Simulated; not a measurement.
# ClF2H3OSi2: a spread of methods and bases

How do the results and run time of ClF2H3OSi2 respond when the settings are drawn wide?

The runs use an electronic-structure code, Gaussian basis; the settings change from run to run.

## Step 1: The geometry

The geometry comes from an earlier relaxation with PBE0-D4 in a triple-zeta def2 set; it is a stationary point, not always the lowest conformer.

SMILES `F[SiH](F)O[SiH2]Cl`, 9 atoms, charge 0, spin multiplicity 1.

Atoms are counted from 1 here; the program's logs count them from 0.

Bond lengths: F1–Si2 1.580 Å, Si2–F3 1.578 Å, Si2–O4 1.608 Å, Si2–H7 1.464 Å, O4–Si5 1.629 Å, Si5–Cl6 2.047 Å, Si5–H8 1.475 Å, Si5–H9 1.476 Å. Angles: F1–Si2–F3 107.4°, F1–Si2–O4 109.7°, F1–Si2–H7 109.5°, F3–Si2–O4 108.0°, F3–Si2–H7 109.6°, O4–Si2–H7 112.5°, Si2–O4–Si5 151.4°, O4–Si5–Cl6 109.6°, O4–Si5–H8 108.2°, O4–Si5–H9 109.8°, Cl6–Si5–H8 108.3°, Cl6–Si5–H9 108.0°, H8–Si5–H9 112.9°.

## Step 2: wB97/def2-TZVPP

This run has atoms shaken by 0.15 Å, density fitting with cc-pVTZ-jkfit, finite nuclei.

in.yaml

```yaml
crystal:
  periodic: [false, false, false]
  atoms:
    - {symbol: F, position_ang: [-1.564552, -1.820390, -0.632064]}
    - {symbol: Si, position_ang: [-0.195053, -1.742907, -0.642137]}
    - {symbol: F, position_ang: [0.432386, -2.638956, 0.284793]}
    - {symbol: O, position_ang: [0.259787, -0.231721, 0.397205]}
    - {symbol: Si, position_ang: [0.278064, 1.615010, 0.734870]}
    - {symbol: Cl, position_ang: [-0.142388, 2.264304, -0.907259]}
    - {symbol: H, position_ang: [-0.053088, -1.213720, -2.105306]}
    - {symbol: H, position_ang: [1.635278, 1.606040, 1.361805]}
    - {symbol: H, position_ang: [-0.574246, 1.723601, 1.654445]}
basis:
  gaussian: {orbitals: def2-TZVPP, fitting: {mean_field: cc-pVTZ-jkfit}, nuclear_model: gaussian}
hamiltonian: {xc: {name: wB97}}
output: {forces: true}
```

On the command line:

```bash
> dft run in.yaml --threads 4 --pin off --events-out ev --progress --plain --max-ram 10444MiB
```

What it wrote:

```text
Functional definition: wB97
  name "wB97"
  cite "Chai & Head-Gordon, J. Chem. Phys. 128, 084106 (2008) doi:10.1063/1.2834918"
  cite "Becke, J. Chem. Phys. 107, 8554 (1997) doi:10.1063/1.475007"
  parameter omega = 0.4/bohr
  parameter cx1 = 1.13116
  parameter cx2 = -2.74915
  parameter cx3 = 12.0900
  parameter cx4 = -5.71642
  parameter css1 = -2.55352
  parameter css2 = 11.8926
  parameter css3 = -26.9452
  parameter css4 = 17.0927
  parameter cos1 = 3.99051
  parameter cos2 = -17.0066
  parameter cos3 = 1.07292
  parameter cos4 = 8.88211
  # The coefficients of nought are those of the uniform gas.
  exchange = spin_sum(e_x_unif_sr(omega)*poly(b97_u_x, 1, cx1, cx2, cx3, cx4)) + exact_x_lr(omega)
  correlation = spin_sum(e_c_pw_same_spin*poly(b97_u_same, 1, css1, css2, css3, css4))
      + integral(e_c_pw_opposite_spin*poly(b97_u_opposite, 1, cos1, cos2, cos3, cos4))
690 factors; integrals over basis functions are off by at most 1.4e0 eV
690 factors; integrals over basis functions are off by at most 2.6e-5 eV
mean field evaluation 1: about -35804.8041 eV, gradient 6.9e1 eV
mean field evaluation 2: about -35799.7211 eV, gradient 8.9e1 eV
mean field evaluation 4: about -35812.3889 eV, gradient 4.4e0 eV
mean field evaluation 8: about -35812.4228 eV, gradient 6.9e-2 eV
mean field evaluation 16: about -35812.4228 eV, gradient 1.4e-5 eV
mean field -35812.42281353 eV, -1316.0822638650 hartree, gradient 1.4e-5 eV, S^2 0.000000; 0 other end points of the search recorded, 0 dependent functions left out
the calculation of the forces begins
reference -35812.42280139 eV, -1316.0822634190 hartree; 37, 37 occupied and 224, 224 virtual orbitals, 690 factors
Total energy: -35812.42280139 eV, -1316.0822634190 hartree
Atom 0 at    -1.564552    -1.820390    -0.632064 Å, force   -14.771184    -1.720324     0.343937 eV/Å
Atom 1 at    -0.195053    -1.742907    -0.642137 Å, force    10.759953    12.612602    -2.871429 eV/Å
Atom 2 at     0.432386    -2.638956     0.284793 Å, force     3.891146    -6.440803     3.999784 eV/Å
Atom 3 at     0.259787    -0.231721     0.397205 Å, force    -0.822184     0.527195    -1.439825 eV/Å
Atom 4 at     0.278064     1.615010     0.734870 Å, force     6.088430    -9.193636     0.888038 eV/Å
Atom 5 at    -0.142388     2.264304    -0.907259 Å, force    -1.369786     3.457636    -6.078533 eV/Å
Atom 6 at    -0.053088    -1.213720    -2.105306 Å, force     1.002585    -1.372664     1.074025 eV/Å
Atom 7 at     1.635278     1.606040     1.361805 Å, force    -0.104938     0.888408    -0.519850 eV/Å
Atom 8 at    -0.574246     1.723601     1.654445 Å, force    -4.674021     1.241587     4.603852 eV/Å
Dipole moment:    -0.072984     0.081696    -0.287941 e Å
```

Wall time 6 s (4 threads of Intel Xeon Platinum 8175M at 2.50GHz, shared host); peak memory 0.75 GiB.

Largest force 16.826 eV/Å, dipole 1.48 D.

## Step 3: PBE-QIDH/STO-3G

This run has multiplicity 3, density fitting with cc-pVTZ-jkfit, high accuracy.

in.yaml

```yaml
crystal:
  periodic: [false, false, false]
  atoms:
    - {symbol: F, position_ang: [-1.647412, -1.621528, -0.415071]}
    - {symbol: Si, position_ang: [-0.082781, -1.459684, -0.566059]}
    - {symbol: F, position_ang: [0.588544, -2.722125, 0.100636]}
    - {symbol: O, position_ang: [0.407686, -0.154636, 0.235239]}
    - {symbol: Si, position_ang: [0.227375, 1.401029, 0.682767]}
    - {symbol: Cl, position_ang: [-0.448330, 2.498165, -0.907712]}
    - {symbol: H, position_ang: [0.269354, -1.409245, -1.986341]}
    - {symbol: H, position_ang: [1.549089, 1.922721, 1.077712]}
    - {symbol: H, position_ang: [-0.775023, 1.499103, 1.761828]}
basis:
  gaussian: {orbitals: STO-3G, fitting: {mean_field: cc-pVTZ-jkfit}}
magnetization: {spin_polarized: true, initial_magnetization: 2}
hamiltonian: {xc: {name: PBE-QIDH}}
accuracy: high
```

Same command.

What it wrote:

```text
Functional definition: PBE-QIDH
  name "PBE-QIDH"
  cite "Brémond, Sancho-García, Pérez-Jiménez & Adamo, J. Chem. Phys. 141, 031101 (2014) doi:10.1063/1.4890314"
  cite "Perdew, Burke & Ernzerhof, Phys. Rev. Lett. 77, 3865 (1996) doi:10.1103/PhysRevLett.77.3865"
  parameter a = 3^(-1/3)
  parameter c = 1/3
  exchange = (1 - a)*pbe_x + a*exact_x
  correlation = (1 - c)*pbe_c + c*(mp2_os + mp2_ss)
690 factors; integrals over basis functions are off by at most 8.5e-4 eV
mean field evaluation 1: about -35339.8313 eV, gradient 1.9e1 eV
mean field evaluation 2: about -35339.8330 eV, gradient 1.9e1 eV
mean field evaluation 4: about -35344.1111 eV, gradient 2.6e0 eV
mean field evaluation 8: about -35344.6852 eV, gradient 3.0e-1 eV
mean field evaluation 16: about -35344.7021 eV, gradient 3.5e-2 eV
mean field evaluation 32: about -35344.7024 eV, gradient 8.3e-7 eV
mean field -35344.70239615 eV, -1298.8938555587 hartree, gradient 6.3e-8 eV, S^2 2.003798; 2 other end points of the search recorded, 0 dependent functions left out
18 core orbitals not correlated: weight in the atoms' cores, before any rotation towards them, 1.000 or more for the frozen orbitals, at most 0.000 for the correlated occupied ones
reference -35344.70239683 eV, -1298.8938555837 hartree; 20, 18 occupied and 7, 9 virtual orbitals, 690 factors
second order -4.01087939 eV of doubles, -0.00000000 eV of singles
Total energy: -35346.03935662 eV, -1298.9429879500 hartree
```

It took 3.4 s on 4 threads of Intel Xeon Platinum 8175M at 2.50GHz, shared host; peak memory 0.31 GiB.

⟨S²⟩ 2.004.

## Step 4: r2SCANh/def2-mTZVP

This run has multiplicity 3, restricted open-shell orbitals, atoms shaken by 0.03 Å, density fitting with def2-universal-jkfit, a grid of angular degree 11, D4 dispersion.

in.yaml

```yaml
crystal:
  periodic: [false, false, false]
  atoms:
    - {symbol: F, position_ang: [-1.623460, -1.583162, -0.441840]}
    - {symbol: Si, position_ang: [-0.104537, -1.445039, -0.591295]}
    - {symbol: F, position_ang: [0.596008, -2.760464, 0.115726]}
    - {symbol: O, position_ang: [0.410922, -0.186352, 0.182869]}
    - {symbol: Si, position_ang: [0.175127, 1.345735, 0.657786]}
    - {symbol: Cl, position_ang: [-0.413454, 2.470660, -0.923284]}
    - {symbol: H, position_ang: [0.283144, -1.411696, -2.005718]}
    - {symbol: H, position_ang: [1.533955, 1.932940, 1.047659]}
    - {symbol: H, position_ang: [-0.794516, 1.558947, 1.764526]}
basis:
  gaussian: {orbitals: def2-mTZVP, fitting: {mean_field: def2-universal-jkfit}, final_grid: {core_spheres: 5, valence_spheres: 4, degree: 11}}
magnetization: {spin_polarized: false, initial_magnetization: 2}
hamiltonian: {xc: {name: r2SCANh}, dispersion: d4}
output: {forces: true}
```

The command is unchanged.

What it wrote:

```text
Functional definition: r2SCANh
  name "r2SCANh"
  cite "Bursch, Neugebauer, Ehlert & Grimme, J. Chem. Phys. 156, 134105 (2022) doi:10.1063/5.0086040"
  cite "Furness, Kaplan, Ning, Perdew & Sun, J. Phys. Chem. Lett. 11, 8208 (2020) doi:10.1021/acs.jpclett.0c02405"
  cite "Furness, Kaplan, Ning, Perdew & Sun, J. Phys. Chem. Lett. 11, 9248 (2020) doi:10.1021/acs.jpclett.0c03077"
  parent r2scan
  parameter a = 0.1
  parameter k0 = 0.174
  parameter k1 = 0.065
  parameter a1 = 4.9479
  exchange = (1 - a)*r2scan_x(k0 = k0, k1 = k1, a1 = a1) + a*exact_x
  correlation = r2scan_c
669 factors; integrals over basis functions are off by at most 1.6e0 eV
mean field evaluation 1: about -35795.1312 eV, gradient 7.4e1 eV
mean field evaluation 2: about -35795.2066 eV, gradient 7.4e1 eV
mean field evaluation 4: about -35802.5106 eV, gradient 3.1e1 eV
mean field evaluation 8: about -35805.0353 eV, gradient 1.4e0 eV
mean field evaluation 16: about -35805.0494 eV, gradient 7.8e-2 eV
mean field evaluation 32: about -35805.0495 eV, gradient 3.7e-5 eV
mean field evaluation 64: about -35804.4478 eV, gradient 4.7e0 eV
mean field evaluation 96: about -35790.8587 eV, gradient 6.4e1 eV
mean field -35805.04952937 eV, -1315.8113006700 hartree, gradient 3.8e-6 eV, S^2 2.000000; 12 other end points of the search recorded, 0 dependent functions left out
the calculation of the forces begins
reference -35805.04954512 eV, -1315.8113012490 hartree; 38, 36 occupied and 99, 101 virtual orbitals, 669 factors
Total energy: -35805.11432558 eV, -1315.8136818867 hartree
Atom 0 at    -1.623460    -1.583162    -0.441840 Å, force    -2.019052    -0.152415     0.075845 eV/Å
Atom 1 at    -0.104537    -1.445039    -0.591295 Å, force     2.205721    -3.489175    -0.678002 eV/Å
Atom 2 at     0.596008    -2.760464     0.115726 Å, force    -0.806466     1.408491    -0.826658 eV/Å
Atom 3 at     0.410922    -0.186352     0.182869 Å, force     0.903690     1.161132     0.059391 eV/Å
Atom 4 at     0.175127     1.345735     0.657786 Å, force     0.384279     0.536984     1.901725 eV/Å
Atom 5 at    -0.413454     2.470660    -0.923284 Å, force    -0.456588     0.171260    -1.241818 eV/Å
Atom 6 at     0.283144    -1.411696    -2.005718 Å, force    -0.128276    -0.148704    -0.020565 eV/Å
Atom 7 at     1.533955     1.932940     1.047659 Å, force     0.018419     0.004864     0.296831 eV/Å
Atom 8 at    -0.794516     1.558947     1.764526 Å, force    -0.101727     0.507562     0.433252 eV/Å
Dipole moment:     0.026537     0.393674    -0.261674 e Å
```

Wall time 19 s (4 threads of Intel Xeon Platinum 8175M at 2.50GHz, shared host); peak memory 0.46 GiB.

Largest force 4.183 eV/Å, dipole 2.27 D.

## Step 5: LC-wPBE/cc-pVDZ

This run has multiplicity 3, a grid of angular degree 23, a point charge of -1.00 e beside it.

in.yaml

```yaml
crystal:
  periodic: [false, false, false]
  atoms:
    - {symbol: F, position_ang: [-1.647412, -1.621528, -0.415071]}
    - {symbol: Si, position_ang: [-0.082781, -1.459684, -0.566059]}
    - {symbol: F, position_ang: [0.588544, -2.722125, 0.100636]}
    - {symbol: O, position_ang: [0.407686, -0.154636, 0.235239]}
    - {symbol: Si, position_ang: [0.227375, 1.401029, 0.682767]}
    - {symbol: Cl, position_ang: [-0.448330, 2.498165, -0.907712]}
    - {symbol: H, position_ang: [0.269354, -1.409245, -1.986341]}
    - {symbol: H, position_ang: [1.549089, 1.922721, 1.077712]}
    - {symbol: H, position_ang: [-0.775023, 1.499103, 1.761828]}
basis:
  gaussian: {orbitals: cc-pVDZ, final_grid: {core_spheres: 8, valence_spheres: 7, degree: 23}, point_charges: [{charge: -1.00, position_ang: [6.150, 0.662, 0.459]}]}
magnetization: {spin_polarized: true, initial_magnetization: 2}
hamiltonian: {xc: {name: LC-wPBE}}
output: {forces: true}
```

Launched as before.

What it wrote:

```text
Functional definition: LC-wPBE
  name "LC-wPBE"
  cite "Vydrov & Scuseria, J. Chem. Phys. 125, 234109 (2006) doi:10.1063/1.2409292"
  cite "Heyd & Scuseria, J. Chem. Phys. 120, 7274 (2004) doi:10.1063/1.1668634"
  cite "Ernzerhof & Perdew, J. Chem. Phys. 109, 3313 (1998) doi:10.1063/1.476928"
  cite "Perdew, Burke & Ernzerhof, Phys. Rev. Lett. 77, 3865 (1996) doi:10.1103/PhysRevLett.77.3865"
  parent pbe
  parameter omega = 0.4/bohr
  exchange = pbe_x_sr(omega) + exact_x_lr(omega)
  correlation = pbe_c
1321 factors; their error is unknown
370 factors; integrals over basis functions are off by at most 1.8e-5 eV
mean field evaluation 1: about -35785.6925 eV, gradient 4.3e1 eV
mean field evaluation 2: about -35779.8571 eV, gradient 6.1e1 eV
mean field evaluation 4: about -35792.9884 eV, gradient 3.5e0 eV
mean field evaluation 8: about -35793.2876 eV, gradient 5.4e-1 eV
mean field evaluation 16: about -35793.4113 eV, gradient 1.5e-1 eV
mean field evaluation 32: about -35793.3557 eV, gradient 1.2e0 eV
mean field -35793.37368481 eV, -1315.3822212968 hartree, gradient 6.9e-6 eV, S^2 2.010300; 6 other end points of the search recorded, 0 dependent functions left out
the calculation of the forces begins
reference -35793.37368482 eV, -1315.3822212970 hartree; 38, 36 occupied and 73, 75 virtual orbitals, 1321 factors
Total energy: -35793.37368482 eV, -1315.3822212970 hartree
Atom 0 at    -1.647412    -1.621528    -0.415071 Å, force    -2.121826    -0.214252     0.195069 eV/Å
Atom 1 at    -0.082781    -1.459684    -0.566059 Å, force     1.095716     0.434720    -1.682069 eV/Å
Atom 2 at     0.588544    -2.722125     0.100636 Å, force     0.723471    -1.647248     0.799635 eV/Å
Atom 3 at     0.407686    -0.154636     0.235239 Å, force     0.234853     0.039490    -0.343447 eV/Å
Atom 4 at     0.227375     1.401029     0.682767 Å, force    -0.420790     1.950362     1.740390 eV/Å
Atom 5 at    -0.448330     2.498165    -0.907712 Å, force    -0.732603     0.133726    -2.537610 eV/Å
Atom 6 at     0.269354    -1.409245    -1.986341 Å, force    -0.022572    -0.061729    -0.255425 eV/Å
Atom 7 at     1.549089     1.922721     1.077712 Å, force     1.551807    -0.167670     0.889282 eV/Å
Atom 8 at    -0.775023     1.499103     1.761828 Å, force    -0.250521    -0.494066     1.201323 eV/Å
Dipole moment:     0.328604     0.142441    -0.046188 e Å
```

Run time: 6 s. Hardware: 4 threads of Intel Xeon Platinum 8175M at 2.50GHz, shared host; peak memory 0.42 GiB.

Largest force 2.648 eV/Å, dipole 1.73 D, ⟨S²⟩ 2.010.

## Step 6: wB97/6-31++G**

Set apart from the defaults: charge -1, multiplicity 2, atoms shaken by 0.03 Å, high accuracy, the search for lower states set to off.

in.yaml

```yaml
crystal:
  periodic: [false, false, false]
  atoms:
    - {symbol: F, position_ang: [-1.680643, -1.674279, -0.395374]}
    - {symbol: Si, position_ang: [-0.100656, -1.455595, -0.556432]}
    - {symbol: F, position_ang: [0.566250, -2.718498, 0.059790]}
    - {symbol: O, position_ang: [0.336524, -0.143849, 0.240926]}
    - {symbol: Si, position_ang: [0.223842, 1.414451, 0.648198]}
    - {symbol: Cl, position_ang: [-0.439995, 2.521222, -0.874961]}
    - {symbol: H, position_ang: [0.264765, -1.455634, -2.024327]}
    - {symbol: H, position_ang: [1.568061, 1.979912, 1.121475]}
    - {symbol: H, position_ang: [-0.754861, 1.442630, 1.726627]}
basis:
  gaussian: {orbitals: "6-31++G**"}
total_charge: -1
magnetization: {spin_polarized: true, initial_magnetization: 1}
hamiltonian: {xc: {name: wB97}}
accuracy: high
scf: {lower_state_search: off}
output: {forces: true}
```

Launched as before.

What it wrote:

```text
Functional definition: wB97
  name "wB97"
  cite "Chai & Head-Gordon, J. Chem. Phys. 128, 084106 (2008) doi:10.1063/1.2834918"
  cite "Becke, J. Chem. Phys. 107, 8554 (1997) doi:10.1063/1.475007"
  parameter omega = 0.4/bohr
  parameter cx1 = 1.13116
  parameter cx2 = -2.74915
  parameter cx3 = 12.0900
  parameter cx4 = -5.71642
  parameter css1 = -2.55352
  parameter css2 = 11.8926
  parameter css3 = -26.9452
  parameter css4 = 17.0927
  parameter cos1 = 3.99051
  parameter cos2 = -17.0066
  parameter cos3 = 1.07292
  parameter cos4 = 8.88211
  # The coefficients of nought are those of the uniform gas.
  exchange = spin_sum(e_x_unif_sr(omega)*poly(b97_u_x, 1, cx1, cx2, cx3, cx4)) + exact_x_lr(omega)
  correlation = spin_sum(e_c_pw_same_spin*poly(b97_u_same, 1, css1, css2, css3, css4))
      + integral(e_c_pw_opposite_spin*poly(b97_u_opposite, 1, cos1, cos2, cos3, cos4))
these checks for a lower state are left out or cut short: stability, starts, cluster_reference, orbital_swaps, neighbouring_geometries, increment
2896 factors; integrals over basis functions are off by at most 3.5e-9 eV
824 factors; integrals over basis functions are off by at most 2.4e-9 eV
mean field evaluation 1: about -35807.2134 eV, gradient 2.8e1 eV
mean field evaluation 2: about -35807.7260 eV, gradient 2.8e1 eV
mean field evaluation 4: about -35810.3064 eV, gradient 1.5e0 eV
mean field evaluation 8: about -35810.3649 eV, gradient 2.8e-1 eV
mean field evaluation 16: about -35810.3966 eV, gradient 1.3e-1 eV
mean field evaluation 32: about -35810.6052 eV, gradient 2.0e-6 eV
mean field -35810.60522838 eV, -1316.0154688429 hartree, gradient 1.6e-8 eV, S^2 0.751646; 0 other end points of the search recorded, 0 dependent functions left out
the calculation of the forces begins
reference -35810.60522574 eV, -1316.0154687460 hartree; 38, 37 occupied and 106, 107 virtual orbitals, 2896 factors
Total energy: -35810.60522574 eV, -1316.0154687460 hartree
Atom 0 at    -1.680643    -1.674279    -0.395374 Å, force    -0.598450    -0.094383    -0.183826 eV/Å
Atom 1 at    -0.100656    -1.455595    -0.556432 Å, force    -0.172485     1.236973    -1.463620 eV/Å
Atom 2 at     0.566250    -2.718498     0.059790 Å, force     0.959323    -1.829828     0.846067 eV/Å
Atom 3 at     0.336524    -0.143849     0.240926 Å, force     0.307915    -0.968957    -0.931352 eV/Å
Atom 4 at     0.223842     1.414451     0.648198 Å, force     1.725102     0.863223     2.957752 eV/Å
Atom 5 at    -0.439995     2.521222    -0.874961 Å, force    -0.754410     0.904305    -1.830076 eV/Å
Atom 6 at     0.264765    -1.455634    -2.024327 Å, force    -0.318565     0.117934     0.707459 eV/Å
Atom 7 at     1.568061     1.979912     1.121475 Å, force    -0.621649    -0.456193    -0.462028 eV/Å
Atom 8 at    -0.754861     1.442630     1.726627 Å, force    -0.526780     0.226927     0.359624 eV/Å
Dipole moment:    -0.900200    -0.570472    -1.994672 e Å
Checks for a lower state left out: stability, starts, cluster_reference, orbital_swaps, neighbouring_geometries, increment
```

Wall time 37 s (4 threads of Intel Xeon Platinum 8175M at 2.50GHz, shared host); peak memory 0.82 GiB.

Largest force 3.531 eV/Å, ⟨S²⟩ 0.752.

## Step 7: B97M-V/aug-cc-pVTZ

Set apart from the defaults: atoms shaken by 0.08 Å, finite nuclei, high accuracy.

in.yaml

```yaml
crystal:
  periodic: [false, false, false]
  atoms:
    - {symbol: F, position_ang: [-1.525781, -1.606654, -0.360889]}
    - {symbol: Si, position_ang: [-0.089608, -1.529241, -0.417946]}
    - {symbol: F, position_ang: [0.516011, -2.562872, 0.010250]}
    - {symbol: O, position_ang: [0.489863, -0.293565, 0.282166]}
    - {symbol: Si, position_ang: [0.165109, 1.327575, 0.647621]}
    - {symbol: Cl, position_ang: [-0.443353, 2.584183, -0.821693]}
    - {symbol: H, position_ang: [0.237424, -1.532072, -2.025919]}
    - {symbol: H, position_ang: [1.583169, 1.892180, 1.151458]}
    - {symbol: H, position_ang: [-0.869651, 1.605170, 1.712282]}
basis:
  gaussian: {orbitals: aug-cc-pVTZ, nuclear_model: gaussian}
hamiltonian: {xc: {name: B97M-V}}
accuracy: high
output: {forces: true}
```

Same command.

What it wrote:

```text
Functional definition: B97M-V
  name "B97M-V"
  cite "Mardirossian & Head-Gordon, J. Chem. Phys. 142, 074111 (2015) doi:10.1063/1.4907719"
  cite "Becke, J. Chem. Phys. 107, 8554 (1997) doi:10.1063/1.475007"
  cite "Vydrov & Van Voorhis, J. Chem. Phys. 133, 244103 (2010) doi:10.1063/1.3521275"
  # Of w^i u^j: cxij and so on, Table III.
  parameter cx00 = 1.000
  parameter cx01 = 1.308
  parameter cx02 = 1.901
  parameter cx10 = 0.416
  parameter cx11 = 3.070
  parameter css00 = 1.000
  parameter css02 = -1.855
  parameter css10 = -5.668
  parameter css32 = -20.497
  parameter css42 = -20.364
  parameter cos00 = 1.000
  parameter cos01 = 1.573
  parameter cos03 = -6.298
  parameter cos10 = 2.535
  parameter cos32 = -6.427
  parameter b = 6.0
  parameter c = 0.01
  gx(w, u) = cx00 + cx01*u + cx02*u^2 + (cx10 + cx11*u)*w
  gss(w, u) = css00 + css02*u^2 + css10*w + (css32*w^3 + css42*w^4)*u^2
  gos(w, u) = cos00 + cos01*u + cos03*u^3 + cos10*w + cos32*w^3*u^2
  exchange = spin_sum(e_x_unif_s*gx(b97_w, b97_u_x))
  correlation = spin_sum(e_c_pw_mod_same_spin*gss(b97_w, b97_u_same))
      + integral(e_c_pw_mod_opposite_spin*gos(b97_w_opposite, b97_u_opposite)) + vv10(b, c)
5534 factors; integrals over basis functions are off by at most 3.6e-9 eV
mean field evaluation 1: about -35796.3748 eV, gradient 7.7e1 eV
mean field evaluation 2: about -35773.9250 eV, gradient 1.3e2 eV
mean field evaluation 4: about -35805.0153 eV, gradient 8.7e0 eV
mean field evaluation 8: about -35805.1174 eV, gradient 6.3e-1 eV
mean field evaluation 16: about -35805.1181 eV, gradient 2.4e-4 eV
mean field -35805.11806123 eV, -1315.8138191695 hartree, gradient 9.0e-8 eV, S^2 0.000000; 0 other end points of the search recorded, 0 dependent functions left out
the calculation of the forces begins
reference -35805.11807504 eV, -1315.8138196770 hartree; 37, 37 occupied and 320, 320 virtual orbitals, 5534 factors
Total energy: -35805.11807504 eV, -1315.8138196770 hartree
Atom 0 at    -1.525781    -1.606654    -0.360889 Å, force    -8.083496    -0.357384     0.800458 eV/Å
Atom 1 at    -0.089608    -1.529241    -0.417946 Å, force    -6.441202    20.858515   -14.970748 eV/Å
Atom 2 at     0.516011    -2.562872     0.010250 Å, force    13.773497   -24.371483    10.472106 eV/Å
Atom 3 at     0.489863    -0.293565     0.282166 Å, force     0.267826     5.281727     2.044973 eV/Å
Atom 4 at     0.165109     1.327575     0.647621 Å, force     2.148846    -0.171414     1.361077 eV/Å
Atom 5 at    -0.443353     2.584183    -0.821693 Å, force    -0.071636    -0.196934    -0.600688 eV/Å
Atom 6 at     0.237424    -1.532072    -2.025919 Å, force    -0.384023     0.334791     1.798515 eV/Å
Atom 7 at     1.583169     1.892180     1.151458 Å, force    -1.542951    -0.690594    -0.563837 eV/Å
Atom 8 at    -0.869651     1.605170     1.712282 Å, force     0.333138    -0.687225    -0.341855 eV/Å
Dipole moment:    -0.012759    -0.046115     0.303568 e Å
```

Run time: 88 s. Hardware: 4 threads of Intel Xeon Platinum 8175M at 2.50GHz, shared host; peak memory 4.5 GiB.

Largest force 29.889 eV/Å, dipole 1.48 D.

(Part 1 of 2 ends here.)
